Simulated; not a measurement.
# CO on a Ir(111) slab cut from the Fm-3m phase: a line through an energy map, part 2 of 4

Aim: follow the energy of CO on a Ir(111) slab cut from the Fm-3m phase (12 atoms of substrate and one adsorbate in a 2 × 2 cell) along one coordinate, height of C13 above the plane of Ir9, with the other held at tilt of the C13-O14 axis from the surface normal = 45°.

DFT PBE, scalar-relativistic, plane waves, PAW. Earlier steps stand in the parts before.

## Step 5: Point (45°, 2.32 Å)

The input, input.yaml:

```yaml
crystal:
  lattice:
    - [5.4735201746, 0.0, 0.0]
    - [-2.7367600873, 4.7402075193, 0.0]
    - [0.0, 0.0, 22.3425801345]
  atoms:
    - { symbol: Ir, position: [0.3333333333, 0.1666666667, 0.1790303526] }
    - { symbol: Ir, position: [0.3333333333, 0.6666666667, 0.1790303526] }
    - { symbol: Ir, position: [0.8333333333, 0.1666666667, 0.1790303526] }
    - { symbol: Ir, position: [0.8333333333, 0.6666666667, 0.1790303526] }
    - { symbol: Ir, position: [0.1666666667, 0.3333333333, 0.2762134047] }
    - { symbol: Ir, position: [0.1666666667, 0.8333333333, 0.2762134047] }
    - { symbol: Ir, position: [0.6666666667, 0.3333333333, 0.2762134047] }
    - { symbol: Ir, position: [0.6666666667, 0.8333333333, 0.2762134047] }
    - { symbol: Ir, position: [0.0, 0.0, 0.3733937658] }
    - { symbol: Ir, position: [0.0, 0.5, 0.3733937658] }
    - { symbol: Ir, position: [0.5, 0.0, 0.3733937658] }
    - { symbol: Ir, position: [0.5, 0.5, 0.3733937658] }
    - { symbol: C, position: [0.0, 0.0, 0.4772313703] }
    - { symbol: O, position: [0.0865198267, -0.0865198267, 0.5139435075] }
basis:
  ecutwfc: 420
kpoints:
  mp_grid: { grid: [6, 6, 1] }
hamiltonian:
  xc: pbe
  pseudopotentials: { kind: paw, paw: { folder: soft_1 } }
scf:
  occupations: { method: gaussian, width: 0.1 }
output:
  forces: true
  eigenvalues: true
efield:
  axis: 3
  dipole_correction: true
  ramp_width: 0.04
```

Started as:

```sh
$ dft run input.yaml --threads 4 --pin off --max-ram 12288MiB --backend cpu --events-out ev --progress --plain --runs-dir out
```

Log:

```text
Warning: RAYON_NUM_THREADS=4 ignored (pool sized by the plan → 4); use --threads N
Engine: dft, aarch64-unknown-linux-gnu
Pseudopotentials: kind: paw
Pseudopotential: Ir, paw, valence charge 17, recommended cutoff 420 eV (normal), <dir>
Pseudopotential: C, paw, valence charge 4, recommended cutoff 420 eV (normal), <dir>
Pseudopotential: O, paw, valence charge 6, recommended cutoff 420 eV (normal), <dir>
Functional definition: PBE
  parameter kappa = 0.804
  parameter beta = 0.06672455060314922
  exchange = pbe_x(kappa = kappa, mu = beta*pi^2/3)
  correlation = pbe_c(beta = beta)
Crystal: 14 atoms, lattice volume = 579.692 Å³
Basis set: ecut = 420 eV, 11277 PW (Γ), exchange–correlation on 80×80×300 points (8 copies of the dense FFT grid, shifted against one another)
Bands: 129, of which v1, the nominal top of the filled ones, is band 107 counted from 1 (106 counted from 0)
Symmetry: 2 space group operations
Space group: Cm (ITA 8), of the structure as read, at distance tolerance 8.3e-5 Å
k-points: 13 of 36 (time reversal used)
Non-local potential: Ir, projectors of the file, l = 0: 3, l = 1: 2, l = 2: 2, l = 3: 1
Non-local potential: C, projectors of the file, l = 0: 2, l = 1: 2, l = 2: 1
Non-local potential: O, projectors of the file, l = 0: 2, l = 1: 2, l = 2: 1
PAW form: soft (Blöchl's): semilocal exchange-correlation on the pseudo side does not see the compensation charge
PAW one-centre angular grid: Ir, 590 points (default); XC on 64 Gauss nodes
PAW one-centre angular grid: C, 110 points (default); XC on 64 Gauss nodes
PAW one-centre angular grid: O, 110 points (default); XC on 64 Gauss nodes
Initial density: superposition of atomic densities (neutral atoms: chi_scale 0, normalization atom)
Initial wavefunctions: pseudopotential atomic-orbital guess
Functional: x = pbe(κ = 0.804, μ = 0.2195149727645171), c = pbe(β = 0.06672455060314922)
SCF iter   1: F=—  HF=-144053.905579 eV  |F-HF|=—  |Δ(HF+E_count)|=         —  Δρ=3.64e-2  dr2=8.98e0  ethr=3.10e-3  p=0.000 e·Å  D=2.39e-7 V/Å  ΔV_dip=-0.00 eV  dr2_dipole=3.71e-2  V_vac-E_F(+/−)=6.48/6.48 eV  ⟨swp⟩=8.5  Hψ=7669  notcnv=0  defer=18
efield: sawtooth ramp at fractional position 0.8265 (placed from the atoms, in the widest stretch of the axis that holds none; the zero of the levels goes with the place), width 0.0400; the density the first Hamiltonian is built on has a dipole p = 0.000 e·Å; the dipole correction subtracts the counter field D = 2.39e-7 V/Å, which shifts the + side's vacuum level by -0.00 eV against the − side's; the planar-averaged density in the ramp window peaks in size at 9.2e-7 e/Å³
preconditioner: auto → LDOS  [metal: Δε(μ)=0.065 eV  Ē_g=6.680 eV  σ=0.100 eV  W_gap=0.32  n_scr=100 (ndim 8)  ℏωp=16.8 eV  f_vac=0.591  D(μ)=12.27/eV (n_scr^D=78)  β→1.0]
SCF iter   2: F=—  HF=-144054.464251 eV  |F-HF|=—  |Δ(HF+E_count)|=   5.59e-1  Δρ=3.72e-2  dr2=1.26e1  ethr=3.10e-3  p=0.138 e·Å  D=4.30e-2 V/Å  ΔV_dip=-0.96 eV  dr2_dipole=1.09e-1  V_vac-E_F(+/−)=4.21/5.17 eV  ⟨swp⟩=3.1  Hψ=4178  notcnv=0  defer=144
SCF iter   3: F=—  HF=-144051.573938 eV  |F-HF|=—  |Δ(HF+E_count)|=    2.89e0  Δρ=4.62e-3  dr2=2.01e-1  ethr=3.10e-3  p=0.081 e·Å  D=2.54e-2 V/Å  ΔV_dip=-0.57 eV  dr2_dipole=7.38e-6  V_vac-E_F(+/−)=5.13/5.70 eV  ⟨swp⟩=3.0  Hψ=3119  notcnv=0  defer=143
SCF iter   4: F=—  HF=-144051.583989 eV  |F-HF|=—  |Δ(HF+E_count)|=   1.01e-2  Δρ=2.01e-3  dr2=2.54e-2  ethr=9.38e-5  p=0.065 e·Å  D=2.04e-2 V/Å  ΔV_dip=-0.46 eV  dr2_dipole=7.82e-4  V_vac-E_F(+/−)=5.02/5.48 eV  ⟨swp⟩=2.5  Hψ=3166  notcnv=0  defer=138
SCF iter   5: F=—  HF=-144051.580920 eV  |F-HF|=—  |Δ(HF+E_count)|=   3.07e-3  Δρ=6.09e-4  dr2=2.98e-3  ethr=1.19e-5  p=0.068 e·Å  D=2.11e-2 V/Å  ΔV_dip=-0.47 eV  dr2_dipole=1.34e-5  V_vac-E_F(+/−)=4.95/5.42 eV  ⟨swp⟩=2.7  Hψ=3193  notcnv=0  defer=138
SCF iter   6: F=—  HF=-144051.581806 eV  |F-HF|=—  |Δ(HF+E_count)|=   8.86e-4  Δρ=2.84e-4  dr2=1.12e-3  ethr=1.39e-6  p=0.068 e·Å  D=2.12e-2 V/Å  ΔV_dip=-0.47 eV  dr2_dipole=3.28e-6  V_vac-E_F(+/−)=4.92/5.39 eV  ⟨swp⟩=2.5  Hψ=2594  notcnv=0  defer=138
SCF iter   7: F=—  HF=-144051.581730 eV  |F-HF|=—  |Δ(HF+E_count)|=   7.57e-5  Δρ=9.10e-5  dr2=1.25e-4  ethr=5.25e-7  p=0.066 e·Å  D=2.07e-2 V/Å  ΔV_dip=-0.46 eV  dr2_dipole=3.49e-8  V_vac-E_F(+/−)=4.91/5.37 eV  ⟨swp⟩=2.0  Hψ=2305  notcnv=0  defer=138
SCF iter   8: F=—  HF=-144051.581752 eV  |F-HF|=—  |Δ(HF+E_count)|=   2.14e-5  Δρ=3.69e-5  dr2=2.05e-5  ethr=5.85e-8  p=0.066 e·Å  D=2.05e-2 V/Å  ΔV_dip=-0.46 eV  dr2_dipole=1.47e-9  V_vac-E_F(+/−)=4.91/5.37 eV  ⟨swp⟩=2.9  Hψ=2737  notcnv=0  defer=138
SCF iter   9: F=—  HF=-144051.582178 eV  |F-HF|=—  |Δ(HF+E_count)|=   4.27e-4  Δρ=1.42e-5  dr2=2.71e-6  ethr=9.57e-9  p=0.065 e·Å  D=2.04e-2 V/Å  ΔV_dip=-0.46 eV  dr2_dipole=8.56e-10  V_vac-E_F(+/−)=4.91/5.36 eV  ⟨swp⟩=2.0  Hψ=2327  notcnv=0  defer=138
SCF iter  10: F=—  HF=-144051.582179 eV  |F-HF|=—  |Δ(HF+E_count)|=   6.33e-7  Δρ=4.34e-6  dr2=2.16e-7  ethr=1.27e-9  p=0.065 e·Å  D=2.04e-2 V/Å  ΔV_dip=-0.45 eV  dr2_dipole=3.90e-9  V_vac-E_F(+/−)=4.91/5.36 eV  ⟨swp⟩=2.4  Hψ=2318  notcnv=0  defer=138
SCF iter  11: F=-144051.582179 eV  HF=-144051.582179 eV  |F-HF|=5.83e-8  |Δ(HF+E_count)|=   2.98e-7  Δρ=1.39e-6  dr2=1.90e-8  ethr=4.67e-11  p=0.065 e·Å  D=2.03e-2 V/Å  ΔV_dip=-0.45 eV  dr2_dipole=6.18e-10  V_vac-E_F(+/−)=4.91/5.36 eV  ⟨swp⟩=15.2  Hψ=8316  notcnv=0
SCF 1 converged in 11 iterations: F = -144051.582179 eV  dr2 = 1.90e-8
SCF converged after 11 iterations
Free energy (F): -144051.582179 eV
Harris-Foulkes:  -144051.582179 eV  (|F-HF|=5.83e-8)
Internal energy: -144051.510590 eV  (E = F + TS)
E sigma→0 (E₀):  -144051.546385 eV
Entropy (-TS):   -0.071590 eV (-5.114 meV/atom)
Fermi energy:    4.292305 eV
Dipole field:    D = 0.020362 V/Å  (p = 0.065231 e·Å, saw-weighted, corrected)
Work function:   Φ+ = 4.9086 eV   Φ− = 5.3635 eV
Levels:          The Fermi level and band energies are counted from a zero that moves with the ramp; work functions are not
--- Per-component energies (eV) ---
  E_band       = -5358.632844
  E_kinetic    = 6704.933065
  E_local      = -294622.257237  (includes V_loc(G=0)·N_el)
  E_nonlocal   = 2358.664025
  E_hartree    = 143408.733615
  E_xc         = -2864.668063
  E_vxc        = -3206.243686  (∫ρ·V_xc dr)
  E_paw        = -111443.779097  (= ΣΔE_a)
  E_vpaw       = -3417.032059  (= ΣTr[D̂ρ^β])
  E_aug_tail   = 0.005032  (compensation charges beyond the density's cutoff)
  E_efield     = 0.000664  (sawtooth field / dipole correction)
  E_vefield    = 5.828276  (∫n·V_field dr)
  E_ewald      = 112406.857406
  E_smearing   = -0.071590  (= −TS)
  E_closure    = 0.000000  (closes the sum)
  Σ components = -144051.582179   (vs F -144051.582179, Δ=0.00e0)
--- Forces (eV/Å), atoms counted from 1 ---
  atom   1  Ir    -0.06013507    -0.08470840     0.06930300
  atom   2  Ir    -0.06945307     0.04009875    -0.17194803
  atom   3  Ir     0.08854575    -0.05112191     0.01526637
  atom   4  Ir     0.04329209     0.09443270     0.06930300
  atom   5  Ir     0.01050408     0.14401394    -0.18705770
  atom   6  Ir    -0.03309460     0.01910717     0.16694540
  atom   7  Ir    -0.01289369     0.00744418     0.02041864
  atom   8  Ir    -0.11946769    -0.08110377    -0.18705770
  atom   9  Ir    -0.17390852     0.10040613     2.24341599
  atom  10  Ir    -0.07781804    -0.02852256    -0.23687885
  atom  11  Ir    -0.01420776     0.08165368    -0.23687885
  atom  12  Ir     0.04179361    -0.02412955    -0.18176985
  atom  13  C      1.63413633    -0.94346905    -0.98322239
  atom  14  O     -1.25730457     0.72590513    -0.39990990
  max |Σ_I F_I| component: 7.09e-5 eV/Å
--- Band table (eV; the first three rows and the last of 13) ---
  k-point 0: bands = ["-88.7830", "-88.7172", "-88.6974", "-88.6669", "-88.3290", "-88.1102", "-88.0803", "-88.0756", "-88.0272", "-88.0142", "-88.0003", "-87.9977", "-45.8655", "-45.8429", "-45.8245", "-45.7432", "-45.6457", "-45.6110", "-45.5857", "-45.4150", "-45.4132", "-45.3846", "-45.2590", "-45.2581", "-45.2405", "-45.2365", "-45.1872", "-45.1540", "-45.1314", "-45.1299", "-45.0982", "-44.8562", "-44.8193", "-44.8153", "-44.8139", "-44.8071", "-44.7806", "-44.7673", "-44.7641", "-44.7261", "-44.7151", "-44.7144", "-44.7092", "-44.7040", "-44.6361", "-44.6352", "-44.6304", "-44.6281", "-19.7657", "-5.8713", "-5.1936", "-3.7585", "-3.3849", "-3.1696", "-3.1334", "-3.1255", "-2.9068", "-2.7804", "-2.7803", "-2.5764", "-2.5368", "-2.2666", "-2.2416", "-2.2278", "-1.8474", "-1.8106", "-1.8102", "-1.5378", "-0.3448", "-0.3203", "-0.2986", "0.4137", "0.4165", "0.4299", "0.4852", "0.4864", "0.6616", "0.8950", "0.9079", "0.9155", "1.0094", "1.0095", "1.0129", "1.4590", "1.4594", "1.6142", "1.6157", "1.7106", "2.9235", "2.9638", "3.0679", "3.0885", "3.1008", "3.1296", "3.1767", "3.1794", "3.5653", "3.8981", "3.9011", "4.3931", "4.6317", "4.6318", "4.7549", "4.7636", "4.8014", "4.9696", "4.9822", "5.0590", "5.0851", "5.1499", "5.1563", "5.1676", "5.2077", "5.4980", "5.7422", "5.7429", "5.7736", "5.8469", "5.8472", "5.8653", "6.6228", "6.8905", "7.4466", "7.4621", "7.7015", "7.7209", "7.9338", "8.0709", "8.8336"]
  k-point 1: bands = ["-88.7822", "-88.7162", "-88.6988", "-88.6674", "-88.3288", "-88.1080", "-88.0817", "-88.0760", "-88.0256", "-88.0147", "-88.0017", "-87.9980", "-45.8439", "-45.8153", "-45.7966", "-45.7357", "-45.6427", "-45.6102", "-45.5827", "-45.4391", "-45.4200", "-45.3925", "-45.3004", "-45.2675", "-45.2255", "-45.2127", "-45.1629", "-45.1464", "-45.1172", "-45.1055", "-45.0823", "-44.8500", "-44.8387", "-44.8170", "-44.8116", "-44.8038", "-44.7970", "-44.7868", "-44.7606", "-44.7276", "-44.7239", "-44.7174", "-44.7095", "-44.7044", "-44.6701", "-44.6632", "-44.6442", "-44.6366", "-19.7656", "-5.6313", "-5.1694", "-3.5245", "-3.1359", "-3.1208", "-2.9624", "-2.9157", "-2.7920", "-2.6533", "-2.6181", "-2.5277", "-2.5086", "-2.1742", "-2.1362", "-2.1138", "-1.7315", "-1.6291", "-1.5511", "-1.4437", "-0.3425", "-0.3221", "-0.2585", "0.1986", "0.5045", "0.5146", "0.5177", "0.5458", "0.6348", "0.6623", "0.6870", "0.7004", "0.9714", "1.1416", "1.2520", "1.3869", "1.4252", "1.5481", "1.5798", "1.6735", "2.5750", "2.6127", "2.7163", "2.8004", "2.9808", "3.0222", "3.0518", "3.0787", "3.1882", "3.7567", "3.7913", "3.8761", "3.9311", "4.0179", "4.4193", "4.4760", "4.5107", "4.5800", "4.6149", "4.6836", "4.7933", "4.8143", "4.9131", "4.9837", "5.0218", "5.3928", "5.4124", "5.4291", "5.5170", "5.5517", "6.3457", "6.4521", "6.6173", "6.8698", "7.0968", "7.5326", "7.5587", "8.3721", "8.7414", "9.0048", "9.2135"]
  k-point 2: bands = ["-88.7806", "-88.7133", "-88.7025", "-88.6682", "-88.3285", "-88.1023", "-88.0862", "-88.0764", "-88.0214", "-88.0155", "-88.0060", "-87.9982", "-45.7963", "-45.7555", "-45.7193", "-45.7035", "-45.6382", "-45.6115", "-45.5765", "-45.4995", "-45.4681", "-45.4091", "-45.3746", "-45.2909", "-45.1957", "-45.1545", "-45.1298", "-45.1035", "-45.0764", "-45.0458", "-45.0259", "-44.8836", "-44.8478", "-44.8393", "-44.8353", "-44.8222", "-44.8106", "-44.7968", "-44.7700", "-44.7565", "-44.7410", "-44.7347", "-44.7294", "-44.7111", "-44.7086", "-44.7037", "-44.6671", "-44.6553", "-19.7654", "-5.2756", "-4.8065", "-3.2800", "-3.0120", "-2.6577", "-2.5474", "-2.4580", "-2.4072", "-2.3575", "-2.3298", "-2.2626", "-2.2029", "-1.9952", "-1.7671", "-1.7438", "-1.5436", "-1.3220", "-0.9040", "-0.8803", "-0.4159", "-0.4003", "-0.3588", "-0.1759", "-0.0368", "0.0684", "0.1443", "0.5093", "0.5749", "0.8371", "0.8487", "1.0933", "1.1258", "1.1491", "1.1956", "1.2374", "1.2502", "1.3817", "1.4623", "1.8216", "1.9965", "2.0040", "2.1645", "2.2788", "2.2973", "2.3095", "2.3502", "2.6448", "2.6947", "2.7410", "2.8671", "3.0183", "3.4943", "3.5992", "3.6142", "3.7572", "3.8965", "3.9410", "4.0489", "4.1144", "4.3313", "4.4338", "4.5090", "4.6779", "4.7418", "5.0421", "5.1836", "5.2903", "5.3159", "5.6687", "6.6051", "6.8726", "7.1507", "7.2175", "7.6034", "7.8502", "8.0114", "8.3809", "9.4635", "9.6662", "10.0245"]
  k-point 12: bands = ["-88.7793", "-88.7176", "-88.6974", "-88.6703", "-88.3283", "-88.0996", "-88.0847", "-88.0803", "-88.0196", "-88.0158", "-88.0059", "-88.0003", "-45.7391", "-45.7300", "-45.7031", "-45.6550", "-45.6113", "-45.5953", "-45.5810", "-45.5593", "-45.5167", "-45.4956", "-45.3300", "-45.3249", "-45.1729", "-45.1488", "-45.0870", "-45.0731", "-45.0432", "-45.0212", "-44.9221", "-44.9085", "-44.8859", "-44.8678", "-44.8627", "-44.8437", "-44.8323", "-44.8171", "-44.8006", "-44.7994", "-44.7363", "-44.7317", "-44.7202", "-44.7137", "-44.7106", "-44.7035", "-44.6877", "-44.6693", "-19.7653", "-5.2517", "-3.9389", "-3.8957", "-2.8736", "-2.5420", "-2.3681", "-2.2682", "-2.0395", "-1.9757", "-1.9653", "-1.9627", "-1.9068", "-1.8598", "-1.5711", "-1.3295", "-1.2440", "-0.9042", "-0.8411", "-0.7860", "-0.7746", "-0.5214", "-0.4783", "-0.4417", "-0.3143", "0.0989", "0.1277", "0.6306", "0.6559", "0.9139", "0.9627", "0.9867", "1.0145", "1.0419", "1.1056", "1.2989", "1.3225", "1.3339", "1.4086", "1.4142", "1.4386", "1.4466", "1.4583", "1.5969", "1.7163", "2.1725", "2.1941", "2.6292", "2.7210", "2.7692", "2.8540", "2.9704", "2.9815", "3.2007", "3.2459", "3.3933", "3.4112", "3.8072", "3.8122", "3.8577", "3.9513", "4.0026", "4.2572", "4.6859", "4.7154", "5.0704", "5.1170", "5.3469", "5.3590", "6.2401", "6.4762", "6.6239", "7.2839", "7.3787", "7.5456", "8.2443", "8.2625", "9.1831", "9.3073", "9.8992", "10.2832"]
```

It took 48 s on 4 threads of Arm Neoverse N1, shared host; peak memory 1.9 GiB.

Read from this run: work function 4.91 eV (top face), 5.36 eV (bottom face); dipole along +c 0.065 e·Å per cell.

(Part 2 of 4 ends here.)
